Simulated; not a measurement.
Runs of the program on LaMgO3. It takes space group Pm-3m (No. 221, cubic). The conventional cell has a = 3.946 Å, b = 3.946 Å, c = 3.946 Å, α = 90.00°, β = 90.00°, γ = 90.00°. Around La (site symmetry m-3m) lie 12 O at 2.79 Å. Around Mg (site symmetry m-3m) lie 6 O at 1.97 Å. O (site symmetry 4/mmm) has 2 Mg at 1.97 Å as nearest neighbours. The cell comes from a database or a generator and needn't be the stable form of this composition.

```tsv
task	level	U	cutoff (eV)	hubbard projectors	double counting	points for each segment of the path	gap on the mesh (eV)	pressure (GPa)
projected density of states	PBEsol+U	La f U = 2 eV	420	ortho-atomic (the default)	fll (the default)	-	none	-5.3
projected density of states	PBEsol+U	La f U = 6 eV	420	ortho-atomic (the default)	fll (the default)	-	none	-4.1
band structure	r2SCAN	-	500	-	-	14	none	-3.9
projected density of states	PBEsol+U	La f U = 3 eV	420	ortho-atomic (the default)	fll (the default)	-	none	(a)
```

Alike in all rows: potentials or basis built-in PAW; no spin polarisation; cell as given; k mesh 7 × 7 × 7; smearing fermi-dirac 0.05 eV.

Question: Estimate the missing entries.

Answer: (a) -5.0.

Caveats: the magnetic or orbital state may not be the lowest; an odd number of electrons without spin polarisation forces a metal; a magnetic or distorted state may lie lower; the PAW data sets come from PBE, with cores solved anew for the run's functional, which leaves a small shift of forces and pressure; U without spin polarisation on a metal has little footing (some runs); the density of states is complete only up to the lowest level of the last band computed (some runs).

A k mesh can miss the band edges, and the runs leave out spin-orbit coupling on La.

A gap of «none» marks a metal or a gap under the smearing width.

Not every run made on this cell is shown here.

Timing: 4 timed runs behind this (inputs of 5 atoms) took 3.2 to 6.4 s of wall time each, on 2 threads of Arm Neoverse V2 or Intel Xeon 6975P-C (Granite Rapids). Of these: r2SCAN band structure, 6.4 s. Launch command: `dft run input.yaml --threads 2 --pin off --max-ram 5632MiB --backend cpu --events-out ev --progress --plain --runs-dir out`. The hosts were shared, and the program was a development build.
